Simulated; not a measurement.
# Ga3BSb2: what a guessed cell relaxes into, part 3 of 3

Aim: relax a trial structure of Ga3BSb2 and see where it ends.

DFT PBE, scalar-relativistic, plane waves, PAW. Earlier steps stand in the parts before.

## (4) Final relaxation

The end of the coarse run is made exact in the group found at a tolerance of 0.06 Å and reduced to its primitive cell.

File input.yaml:

```yaml
crystal:
  lattice:
    - [3.0244349789, 0.0, 0.0]
    - [0.0, 3.0244349789, 0.0]
    - [0.0, 0.0, 13.5424651063]
  atoms:
    - { symbol: Ga, position: [0.5, 0.5, 0.0982572106] }
    - { symbol: Ga, position: [0.5, 0.5, 0.5] }
    - { symbol: Ga, position: [0.5, 0.5, 0.9017427894] }
    - { symbol: B, position: [0.0, 0.0, 0.0] }
    - { symbol: Sb, position: [0.0, 0.0, 0.301649636] }
    - { symbol: Sb, position: [0.0, 0.0, 0.698350364] }
basis:
  ecutwfc: 420
kpoints:
  mp_grid: { grid: [12, 12, 4] }
hamiltonian:
  xc: pbe
scf:
  occupations: { method: gaussian, width: 0.1 }
output:
  forces: true
  stress: true
  eigenvalues: true
  write_density: true
  write_potential: true
  elf: true
  volumetric_format: npy
relax:
  adjacent_minimum: "off"
  f_tol: 0.01
  max_steps: 80
  cell: { stress_tol: 0.05 }
```

Command:

```bash
$ dft run input.yaml --threads 1 --pin off --max-ram 2560MiB --backend cpu --events-out ev --progress --plain --runs-dir out
```

Standard output:

```text
Warning: RAYON_NUM_THREADS=1 ignored (pool sized by the plan → 1); use --threads N
Engine: dft, x86_64-unknown-linux-gnu
Pseudopotentials: kind: paw
Pseudopotential: Ga, paw, valence charge 13, recommended cutoff 420 eV (normal), Ga.paw
Pseudopotential: B, paw, valence charge 3, recommended cutoff 420 eV (normal), B.paw
Pseudopotential: Sb, paw, valence charge 15, recommended cutoff 420 eV (normal), Sb.paw
Functional definition: PBE
  parameter kappa = 0.804
  parameter beta = 0.06672455060314922
  exchange = pbe_x(kappa = kappa, mu = beta*pi^2/3)
  correlation = pbe_c(beta = beta)
Crystal: 6 atoms, lattice volume = 123.876 Å³
Basis set: ecut = 420 eV, 2389 PW (Γ), exchange–correlation on 48×48×192 points (8 copies of the dense FFT grid, shifted against one another)
Bands: 44, of which v1, the nominal top of the filled ones, is band 36 counted from 1 (35 counted from 0)
Symmetry: 16 space group operations
Space group: P4/mmm (ITA 123), of the structure as read, at distance tolerance 5.0e-5 Å
k-points: 84 of 576
Non-local potential: Ga, projectors of the file, l = 0: 2, l = 1: 2, l = 2: 3, l = 3: 1
Non-local potential: B, projectors of the file, l = 0: 2, l = 1: 2, l = 2: 1
Non-local potential: Sb, projectors of the file, l = 0: 2, l = 1: 2, l = 2: 2, l = 3: 2
PAW form: soft (Blöchl's): semilocal exchange-correlation on the pseudo side does not see the compensation charge
PAW one-centre angular grid: Ga, 590 points (default); XC on 64 Gauss nodes
PAW one-centre angular grid: B, 110 points (default); XC on 64 Gauss nodes
PAW one-centre angular grid: Sb, 590 points (default); XC on 64 Gauss nodes
Initial density: superposition of atomic densities (neutral atoms: chi_scale 0, normalization atom), corrected by the library's trained network
Initial wavefunctions: pseudopotential atomic-orbital guess
Functional: x = pbe(κ = 0.804, μ = 0.2195149727645171), c = pbe(β = 0.06672455060314922)
SCF iter   1: F=—  HF=-24470.895526 eV  |F-HF|=—  |Δ(HF+E_count)|=         —  Δρ=1.27e-3  dr2=5.21e-3  ethr=1.77e-3  ⟨swp⟩=7.5  Hψ=14819  notcnv=0  defer=1
preconditioner: auto → Kerker (q_TF=auto, 2.492 Å⁻¹)  [metal: Δε(μ)=0.003 eV  Ē_g=13.421 eV  σ=0.100 eV  W_gap=0.02  n_scr=30 (ndim 8)  ℏωp=24.1 eV  f_vac=0.000  D(μ)=2.59/eV (n_scr^D=8)]
SCF iter   2: F=—  HF=-24470.893020 eV  |F-HF|=—  |Δ(HF+E_count)|=   2.51e-3  Δρ=1.03e-3  dr2=2.54e-3  ethr=7.23e-6  ⟨swp⟩=2.0  Hψ=7076  notcnv=0  defer=1
SCF iter   3: F=—  HF=-24470.892878 eV  |F-HF|=—  |Δ(HF+E_count)|=   1.42e-4  Δρ=4.99e-4  dr2=1.08e-3  ethr=3.53e-6  ⟨swp⟩=2.0  Hψ=4770  notcnv=0  defer=1
SCF iter   4: F=—  HF=-24470.892839 eV  |F-HF|=—  |Δ(HF+E_count)|=   3.91e-5  Δρ=2.80e-4  dr2=6.96e-5  ethr=1.50e-6  ⟨swp⟩=2.1  Hψ=4630  notcnv=0  defer=1
SCF iter   5: F=—  HF=-24470.892816 eV  |F-HF|=—  |Δ(HF+E_count)|=   2.30e-5  Δρ=1.59e-4  dr2=2.13e-5  ethr=9.66e-8  ⟨swp⟩=2.2  Hψ=5476  notcnv=0  defer=1
SCF iter   6: F=—  HF=-24470.892813 eV  |F-HF|=—  |Δ(HF+E_count)|=   2.65e-6  Δρ=3.34e-5  dr2=1.09e-6  ethr=2.96e-8  ⟨swp⟩=2.0  Hψ=6525  notcnv=0  defer=1
SCF iter   7: F=—  HF=-24470.892813 eV  |F-HF|=—  |Δ(HF+E_count)|=   1.94e-7  Δρ=1.91e-5  dr2=3.27e-7  ethr=1.52e-9  ⟨swp⟩=2.0  Hψ=6510  notcnv=0  defer=1
SCF iter   8: F=—  HF=-24470.892813 eV  |F-HF|=—  |Δ(HF+E_count)|=   2.61e-7  Δρ=9.45e-6  dr2=1.08e-7  ethr=1.39e-10  ⟨swp⟩=12.8  Hψ=30359  notcnv=0
SCF iter   9: F=-24470.892813 eV  HF=-24470.892813 eV  |F-HF|=1.25e-8  |Δ(HF+E_count)|=   1.12e-8  Δρ=2.80e-6  dr2=1.28e-8  ethr=1.39e-10  ⟨swp⟩=7.2  Hψ=20766  notcnv=0
SCF 1 converged in 9 iterations: F = -24470.892813 eV  dr2 = 1.28e-8
relax step   1: F+E_penalty+E_count = -24470.89281289 eV  Δ(F+E_penalty+E_count) = +0.000e0 eV  max|allowed force component| = 3.047e-1 eV/Å  Δτ_max = 0.0000 Å  P = -0.220 GPa  Ω = 123.876 Å³  (9 SCF iters, dr2 threshold 1.00e-7 eV, accepted)
Crystal: 6 atoms, lattice volume = 122.029 Å³
Basis set: ecut = 420 eV, 2341 PW (Γ), exchange–correlation on 48×48×192 points (8 copies of the dense FFT grid, shifted against one another)
Initial density: handed on by an earlier stage of this run
Initial wavefunctions: those handed on with the density
iter 1 solved again at ethr=7.04e-6 eV; its pass at ethr=3.10e-3 eV (dr2=5.07e-3 eV) is discarded
SCF iter   1: F=—  HF=-24470.917503 eV  |F-HF|=—  |Δ(HF+E_count)|=         —  Δρ=2.49e-3  dr2=5.15e-3  ethr=7.04e-6  ⟨swp⟩=1.6  Hψ=20061  notcnv=0
preconditioner: auto → Kerker (q_TF=auto, 2.499 Å⁻¹)  [metal: Δε(μ)=0.012 eV  Ē_g=13.457 eV  σ=0.100 eV  W_gap=0.07  n_scr=30 (ndim 8)  ℏωp=24.2 eV  f_vac=0.000  D(μ)=2.12/eV (n_scr^D=6)]
SCF iter   2: F=—  HF=-24470.916792 eV  |F-HF|=—  |Δ(HF+E_count)|=   7.11e-4  Δρ=1.30e-3  dr2=2.19e-3  ethr=7.04e-6  ⟨swp⟩=1.1  Hψ=3708  notcnv=0
SCF iter   3: F=—  HF=-24470.916582 eV  |F-HF|=—  |Δ(HF+E_count)|=   2.09e-4  Δρ=2.66e-4  dr2=3.82e-4  ethr=3.04e-6  ⟨swp⟩=2.0  Hψ=5647  notcnv=0
SCF iter   4: F=—  HF=-24470.916539 eV  |F-HF|=—  |Δ(HF+E_count)|=   4.39e-5  Δρ=1.50e-4  dr2=9.70e-5  ethr=5.30e-7  ⟨swp⟩=2.0  Hψ=5134  notcnv=0
SCF iter   5: F=—  HF=-24470.916521 eV  |F-HF|=—  |Δ(HF+E_count)|=   1.71e-5  Δρ=3.79e-5  dr2=1.47e-5  ethr=1.35e-7  ⟨swp⟩=2.0  Hψ=5085  notcnv=0
SCF iter   6: F=-24470.916520 eV  HF=-24470.916521 eV  |F-HF|=4.31e-7  |Δ(HF+E_count)|=   8.11e-7  Δρ=1.10e-5  dr2=5.70e-7  ethr=8.33e-10  ⟨swp⟩=8.2  Hψ=27581  notcnv=0
SCF 2 converged in 6 iterations: F = -24470.916520 eV  dr2 = 5.70e-7
relax step   2: F+E_penalty+E_count = -24470.91652018 eV  Δ(F+E_penalty+E_count) = -2.371e-2 eV  max|allowed force component| = 4.067e-2 eV/Å  Δτ_max = 0.0464 Å  P = +0.125 GPa  Ω = 122.029 Å³  energy of the carried Pulay correction = +6.326e-4 eV  (6 SCF iters, dr2 threshold 6.00e-7 eV, accepted)
Crystal: 6 atoms, lattice volume = 121.819 Å³
iter 1 solved again at ethr=1.17e-5 eV; its pass at ethr=3.10e-3 eV (dr2=8.39e-3 eV) is discarded
SCF iter   1: F=—  HF=-24470.920553 eV  |F-HF|=—  |Δ(HF+E_count)|=         —  Δρ=1.40e-3  dr2=8.23e-3  ethr=1.17e-5  ⟨swp⟩=2.0  Hψ=18742  notcnv=0
preconditioner: auto → Kerker (q_TF=auto, 2.499 Å⁻¹)  [metal: Δε(μ)=0.029 eV  Ē_g=13.436 eV  σ=0.100 eV  W_gap=0.16  n_scr=30 (ndim 8)  ℏωp=24.3 eV  f_vac=0.000  D(μ)=1.98/eV (n_scr^D=6)]
SCF iter   2: F=—  HF=-24470.920040 eV  |F-HF|=—  |Δ(HF+E_count)|=   5.13e-4  Δρ=7.11e-4  dr2=2.34e-3  ethr=1.14e-5  ⟨swp⟩=1.1  Hψ=3701  notcnv=0
SCF iter   3: F=—  HF=-24470.919914 eV  |F-HF|=—  |Δ(HF+E_count)|=   1.25e-4  Δρ=1.53e-4  dr2=1.08e-4  ethr=3.26e-6  ⟨swp⟩=1.4  Hψ=3829  notcnv=0
SCF iter   4: F=—  HF=-24470.919914 eV  |F-HF|=—  |Δ(HF+E_count)|=   1.31e-8  Δρ=1.03e-4  dr2=2.06e-5  ethr=1.51e-7  ⟨swp⟩=2.0  Hψ=5587  notcnv=0
SCF iter   5: F=—  HF=-24470.919904 eV  |F-HF|=—  |Δ(HF+E_count)|=   1.04e-5  Δρ=3.43e-5  dr2=2.77e-6  ethr=2.86e-8  ⟨swp⟩=2.1  Hψ=5701  notcnv=0
SCF iter   6: F=-24470.919904 eV  HF=-24470.919904 eV  |F-HF|=1.92e-7  |Δ(HF+E_count)|=   2.31e-7  Δρ=8.86e-6  dr2=2.21e-7  ethr=8.08e-10  ⟨swp⟩=11.7  Hψ=29788  notcnv=0
the search or the solves at the SCF's close seem to have found levels that the self-consistency loop had missed (the run counts 1). By its estimate they hold under 1e-12 electrons; where the run keeps them, the occupations were computed again with them
SCF 3 converged in 6 iterations: F = -24470.919904 eV  dr2 = 2.21e-7
  Residual-converged pass: ⟨swp⟩=1.0  Hψ=4033  notcnv=0  max |occ|·‖R‖ = 7.0e-9 eV (tolerance 1.0e-8 eV)  dr2=2.21e-7  dr2_onsite=6.14e-8  max |Δocc| = 2.5e-10
relax step   3: F+E_penalty+E_count = -24470.91990352 eV  Δ(F+E_penalty+E_count) = -3.383e-3 eV  max|allowed force component| = 3.179e-2 eV/Å  Δτ_max = 0.0221 Å  P = -0.018 GPa  Ω = 121.819 Å³  energy of the carried Pulay correction = +7.052e-4 eV  (6 SCF iters, dr2 threshold 5.82e-7 eV, accepted)
Crystal: 6 atoms, lattice volume = 121.959 Å³
iter 1 solved again at ethr=1.50e-6 eV; its pass at ethr=3.10e-3 eV (dr2=1.08e-3 eV) is discarded
SCF iter   1: F=—  HF=-24470.920656 eV  |F-HF|=—  |Δ(HF+E_count)|=         —  Δρ=4.67e-4  dr2=1.08e-3  ethr=1.50e-6  ⟨swp⟩=2.0  Hψ=16974  notcnv=0
preconditioner: auto → Kerker (q_TF=auto, 2.499 Å⁻¹)  [metal: Δε(μ)=0.023 eV  Ē_g=13.432 eV  σ=0.100 eV  W_gap=0.13  n_scr=30 (ndim 8)  ℏωp=24.2 eV  f_vac=0.000  D(μ)=2.01/eV (n_scr^D=6)]
SCF iter   2: F=—  HF=-24470.920598 eV  |F-HF|=—  |Δ(HF+E_count)|=   5.79e-5  Δρ=2.40e-4  dr2=3.35e-4  ethr=1.50e-6  ⟨swp⟩=1.0  Hψ=3700  notcnv=0
SCF iter   3: F=—  HF=-24470.920580 eV  |F-HF|=—  |Δ(HF+E_count)|=   1.79e-5  Δρ=4.78e-5  dr2=1.66e-5  ethr=4.66e-7  ⟨swp⟩=1.3  Hψ=3724  notcnv=0
SCF iter   4: F=—  HF=-24470.920583 eV  |F-HF|=—  |Δ(HF+E_count)|=   3.43e-6  Δρ=3.42e-5  dr2=2.28e-6  ethr=2.30e-8  ⟨swp⟩=2.1  Hψ=5327  notcnv=0
SCF iter   5: F=—  HF=-24470.920582 eV  |F-HF|=—  |Δ(HF+E_count)|=   1.24e-6  Δρ=1.18e-5  dr2=3.82e-7  ethr=3.17e-9  ⟨swp⟩=2.0  Hψ=5611  notcnv=0
SCF iter   6: F=-24470.920582 eV  HF=-24470.920582 eV  |F-HF|=4.48e-8  |Δ(HF+E_count)|=   3.27e-8  Δρ=3.23e-6  dr2=4.06e-8  ethr=1.06e-10  ⟨swp⟩=9.5  Hψ=24789  notcnv=0
SCF 4 converged in 6 iterations: F = -24470.920582 eV  dr2 = 4.06e-8
relax step   4: F+E_penalty+E_count = -24470.92058190 eV  Δ(F+E_penalty+E_count) = -6.784e-4 eV  max|allowed force component| = 3.545e-3 eV/Å  Δτ_max = 0.0103 Å  P = -0.024 GPa  Ω = 121.959 Å³  energy of the carried Pulay correction = +6.569e-4 eV  (6 SCF iters, dr2 threshold 7.65e-8 eV, accepted)
Basis set: ecut = 420 eV, 2341 PW (Γ), exchange–correlation on 48×48×180 points (8 copies of the dense FFT grid, shifted against one another)
Initial wavefunctions: pseudopotential atomic-orbital guess (no wavefunctions were taken with the density)
iter 1 solved again at ethr=3.45e-7 eV; its pass at ethr=3.10e-3 eV (dr2=2.49e-4 eV) is discarded
SCF iter   1: F=—  HF=-24470.919788 eV  |F-HF|=—  |Δ(HF+E_count)|=         —  Δρ=1.42e-4  dr2=7.00e-7  ethr=3.45e-7  ⟨swp⟩=3.1  Hψ=24117  notcnv=0
preconditioner: auto → Kerker (q_TF=auto, 2.499 Å⁻¹)  [metal: Δε(μ)=0.006 eV  Ē_g=13.432 eV  σ=0.100 eV  W_gap=0.03  n_scr=30 (ndim 8)  ℏωp=24.2 eV  f_vac=0.000  D(μ)=2.00/eV (n_scr^D=6)]
SCF iter   2: F=—  HF=-24470.919886 eV  |F-HF|=—  |Δ(HF+E_count)|=   9.77e-5  Δρ=7.33e-5  dr2=3.00e-7  ethr=9.72e-10  ⟨swp⟩=2.2  Hψ=6440  notcnv=0
SCF iter   3: F=—  HF=-24470.919916 eV  |F-HF|=—  |Δ(HF+E_count)|=   3.04e-5  Δρ=1.36e-5  dr2=1.26e-8  ethr=4.17e-10  ⟨swp⟩=2.0  Hψ=5749  notcnv=0
SCF iter   4: F=—  HF=-24470.919917 eV  |F-HF|=—  |Δ(HF+E_count)|=   1.05e-6  Δρ=2.47e-6  dr2=2.65e-9  ethr=1.75e-11  ⟨swp⟩=2.0  Hψ=5880  notcnv=0
SCF iter   5: F=—  HF=-24470.919918 eV  |F-HF|=—  |Δ(HF+E_count)|=   2.90e-8  Δρ=4.26e-7  dr2=2.90e-10  ethr=3.68e-12  ⟨swp⟩=2.0  Hψ=5838  notcnv=0
SCF iter   6: F=-24470.919918 eV  HF=-24470.919918 eV  |F-HF|=5.09e-11  |Δ(HF+E_count)|=  2.55e-11  Δρ=2.43e-7  dr2=5.69e-11  ethr=1.00e-12  ⟨swp⟩=6.7  Hψ=18091  notcnv=0
SCF 5 converged in 6 iterations: F = -24470.919918 eV  dr2 = 5.69e-11
relax step   5: F+E_penalty+E_count = -24470.91991753 eV  Δ(F+E_penalty+E_count) = +6.644e-4 eV  max|allowed force component| = 3.555e-3 eV/Å  Δτ_max = 0.0000 Å  P = -0.025 GPa  Ω = 121.959 Å³  stress off target by 2.68e-2 GPa  SCF on the basis re-selected at this cell (its energy is not comparable with the rows above)  (6 SCF iters)
basis re-selected at this cell: Δ(F+E_penalty+E_count) = +6.644e-4 eV, ΔP = -0.001 GPa vs the last step (what re-selecting the basis moved, of the pressure what is left beyond the Pulay correction that the steps carried, after the strain that the cell walked since its last selection, with what the two solves' SCF thresholds leave and, on support functions, any second-order correction that the steps lacked; it is no measure of the basis error at this ecutwfc). The dense FFT grid was sized anew with the basis: this SCF ran on 24×24×90 points, the steps before it on 24×24×96, so part of this shift can come from that change (see relax.cell in the input reference). This SCF's stress stands 2.68e-2 GPa from its target on what of the cell is left free (relax.cell.stress_tol is 5.00e-2 GPa) and its largest allowed force component is 3.56e-3 eV/Å (relax.f_tol is 1.00e-2 eV/Å): within both
SCF converged after 6 iterations
Free energy (F): -24470.919918 eV
Harris-Foulkes:  -24470.919918 eV  (|F-HF|=5.09e-11)
Internal energy: -24470.909901 eV  (E = F + TS)
E sigma→0 (E₀):  -24470.914909 eV
Entropy (-TS):   -0.010016 eV (-1.669 meV/atom)
Fermi energy:    10.144209 eV
--- Per-component energies (eV) ---
  E_band       = -406.451733
  E_kinetic    = 796.280408
  E_local      = -8511.575888  (includes V_loc(G=0)·N_el)
  E_nonlocal   = 2005.000750
  E_hartree    = 3956.408448
  E_xc         = -514.565927
  E_vxc        = -401.552250  (∫ρ·V_xc dr)
  E_paw        = -15185.206682  (= ΣΔE_a)
  E_vpaw       = -2207.421078  (= ΣTr[D̂ρ^β])
  E_aug_tail   = -0.000364  (compensation charges beyond the density's cutoff)
  E_ewald      = -7017.250646
  E_smearing   = -0.010016  (= −TS)
  E_closure    = -0.000000  (closes the sum)
  Σ components = -24470.919918   (vs F -24470.919918, Δ=0.00e0)
--- Forces (eV/Å), atoms counted from 1 ---
  atom   1  Ga    -0.00000000     0.00000000    -0.00040870
  atom   2  Ga     0.00000000    -0.00000000     0.00000000
  atom   3  Ga    -0.00000000     0.00000000     0.00040870
  atom   4  B      0.00000000     0.00000000     0.00000000
  atom   5  Sb     0.00000000     0.00000000    -0.00355511
  atom   6  Sb     0.00000000     0.00000000     0.00355511
  max |Σ_I F_I| component: 4.34e-19 eV/Å
--- Stress (GPa, compression-positive) ---
       -0.023860       0.000000       0.000000
        0.000000      -0.023860       0.000000
        0.000000       0.000000      -0.026823
  P = ⅓ Tr σ = -0.0248 GPa (-0.248 kbar)
--- Band table (eV; the first three rows and the last of 84) ---
  k-point 0: bands = ["-19.2715", "-19.2715", "-19.1355", "-19.1353", "-19.0530", "-19.0530", "-19.0530", "-19.0530", "-19.0529", "-19.0529", "-4.8172", "-4.8036", "-4.7546", "-4.7542", "-4.7309", "-4.6456", "-4.6456", "-4.6351", "-4.6351", "-4.6161", "-4.5953", "-4.5379", "-4.5379", "-4.5278", "-4.5172", "-2.2628", "-1.9618", "-1.1566", "2.2189", "2.3849", "6.4667", "6.5682", "11.5425", "11.5425", "11.6936", "12.0790", "14.0406", "14.0406", "14.1916", "14.1916", "15.0681", "15.9348", "17.4583", "17.7312"]
  k-point 1: bands = ["-19.2716", "-19.2715", "-19.1355", "-19.1353", "-19.0530", "-19.0530", "-19.0530", "-19.0530", "-19.0529", "-19.0529", "-4.8172", "-4.8035", "-4.7546", "-4.7543", "-4.7309", "-4.6456", "-4.6456", "-4.6351", "-4.6351", "-4.6161", "-4.5953", "-4.5379", "-4.5379", "-4.5278", "-4.5172", "-2.2300", "-2.0225", "-1.1083", "1.8070", "2.9511", "5.4667", "7.7245", "10.5073", "11.5427", "11.5427", "13.1699", "13.9866", "13.9866", "14.2569", "14.2569", "14.8806", "15.9711", "17.4836", "17.4836"]
  k-point 2: bands = ["-19.2715", "-19.2715", "-19.1355", "-19.1353", "-19.0530", "-19.0530", "-19.0530", "-19.0530", "-19.0529", "-19.0529", "-4.8172", "-4.8033", "-4.7546", "-4.7544", "-4.7309", "-4.6456", "-4.6456", "-4.6351", "-4.6351", "-4.6161", "-4.5953", "-4.5379", "-4.5379", "-4.5278", "-4.5172", "-2.1476", "-2.1297", "-1.0620", "1.6230", "3.3684", "4.9163", "8.7544", "9.4236", "11.5430", "11.5430", "13.9512", "13.9512", "13.9770", "14.3038", "14.3038", "14.4772", "16.0070", "17.3502", "17.3502"]
  k-point 83: bands = ["-19.1784", "-19.1784", "-19.1096", "-19.1096", "-19.1096", "-19.1096", "-19.0246", "-19.0244", "-18.9694", "-18.9694", "-4.7542", "-4.7485", "-4.7416", "-4.7416", "-4.7169", "-4.7169", "-4.7110", "-4.7015", "-4.6403", "-4.5996", "-4.5996", "-4.5289", "-4.4685", "-4.4502", "-4.4434", "4.1508", "4.1843", "6.1326", "6.1326", "6.2227", "6.4633", "6.6440", "6.6440", "7.2038", "7.2038", "8.0234", "9.0375", "10.1240", "10.2015", "10.2015", "11.0290", "11.3921", "11.4758", "11.4758"]
--- Relaxed structure (4 steps of the walk, 4 accepted, 1 SCFs on fresh bases) ---
  F+E_penalty+E_count = -24470.91991753 eV   max|allowed force component| = 3.555e-3 eV/Å   (the final SCF, on the basis selected at the relaxed cell)
  cell:  # Å, volume = 121.9590 Å³
    - [3.0372820386718273, 5.84241853766129e-35, 0.0]
    - [5.84241853766129e-35, 3.0372820386718273, 0.0]
    - [0.0, 0.0, 13.220368337149356]
  atoms:
    - { symbol: Ga, position: [0.5, 0.5, 0.10269956893532296] }
    - { symbol: Ga, position: [0.5, 0.5, 0.49999999999999994] }
    - { symbol: Ga, position: [0.5, 0.5, 0.8973004310646769] }
    - { symbol: B, position: [6.964890603929192e-36, -7.856230770503463e-36, -4.2698367994312636e-20] }
    - { symbol: Sb, position: [-4.178934362357515e-35, 1.5525901971258823e-35, 0.3007633821840968] }
    - { symbol: Sb, position: [-2.4874609299747116e-35, 6.011363914105552e-37, 0.6992366178159031] }
```

Wall time 62 s (1 thread of AMD EPYC 9R45 (Zen 5), shared host); peak memory 0.71 GiB.

Step by step:

| step | E - E(step 1) (eV/cell) | largest force component (eV/Å) | pressure (GPa) | volume (Å³) |
| --- | --- | --- | --- | --- |
| 1 | 0.0000 | 0.3047 | -0.22 | 123.88 |
| 2 | -0.0237 | 0.0407 | 0.12 | 122.03 |
| 3 | -0.0271 | 0.0318 | -0.02 | 121.82 |
| 4 | -0.0278 | 0.0035 | -0.02 | 121.96 |
| 5 | -0.0271 | 0.0036 | -0.02 | 121.96 |

Step 1 is the start. Step 5 repeats the geometry before it on a plane-wave basis chosen anew for that cell, so its energy need not be comparable with the rows above.

|  | before | after | change |
| --- | --- | --- | --- |
| a (Å) | 3.024 | 3.037 | +0.4 % |
| b (Å) | 3.024 | 3.037 | +0.4 % |
| c (Å) | 13.542 | 13.220 | -2.4 % |
| volume (Å³/atom) | 20.65 | 20.33 | -1.5 % |
| shortest distance (Å) | 2.519 | 2.541 | +0.9 % |
| space group (0.01 Å) | P4/mmm | P4/mmm | same |

The run keeps the 16 symmetry operations of the start, so it could not have lowered the symmetry.

Density in a lattice plane of the grid's cell (edges 3.04 and 13.22 Å, at 0.000 of the third edge), which holds B and Sb.

Ten even steps from ' ' (0.06 e/Å³) to '@' (22.62 e/Å³):
```
            
            
            
            
..          
@@::      ::
..          
            
            
            
            
            
..          
@@::      ::
..          
            
            
            
            
            
```
Columns run along the first of these edges and rows up along the second, over one cell in 6 and 20 even steps from the bottom left corner. Atoms in the plane (fractional): B at (0.00, 1.00), Sb at (1.00, 0.30), Sb at (1.00, 0.70).

ELF in the same plane.

Ten even steps from ' ' (0.00) to '@' (0.75):
```
@@@@**--**@@
++==------==
....::::::..
**++--::--++
::==++==++==
  ..++**++..
::==++++++==
****--::--**
::::::--::::
..::--==--::
::::::--::::
****--::--**
::==++++++==
  ..++**++..
::==++==++==
**++--::--++
....::::::..
++==------==
@@@@**--**@@
  **##::##**
```
Columns run along the first of these edges and rows up along the second, over one cell in 6 and 20 even steps from the bottom left corner. Atoms in the plane (fractional): B at (0.00, 1.00), Sb at (1.00, 0.30), Sb at (1.00, 0.70).

Both are smooth fields of the valence electrons: close to the nuclei they are not physical.

The highest ELF values outside the cores: 0.78 in the shell around B, 0.8 Å from B; 0.78 beside B, off the lines to its neighbours, 0.8 Å from B; 0.52 beside Sb, off the lines to its neighbours, 1.4 Å from Sb.

## (5) Outcome

The summary covers parts 1 to 3. Changes of volume or cell count from the first structure of part 1.

| quantity | value |
| --- | --- |
| symmetry at the end (tolerance 0.05 Å) | space group P4/mmm (No. 123) |
| conventional cell | a = 3.037 Å, b = 3.037 Å, c = 13.220 Å, α = 90.00°, β = 90.00°, γ = 90.00° |
| volume | 20.33 Å³/atom |
| energy over the elements | +0.51 eV/atom |
| gap on the mesh | none (metal) |

What this shows: The space group P4/mmm (No. 123) is kept, and the volume per atom grows by 5.1 % from the first guess. With a positive formation energy it can't be a ground state. No finished test with a distortion of lower symmetry is shown, so the end may be a saddle point. The runs treat Sb without spin-orbit coupling.
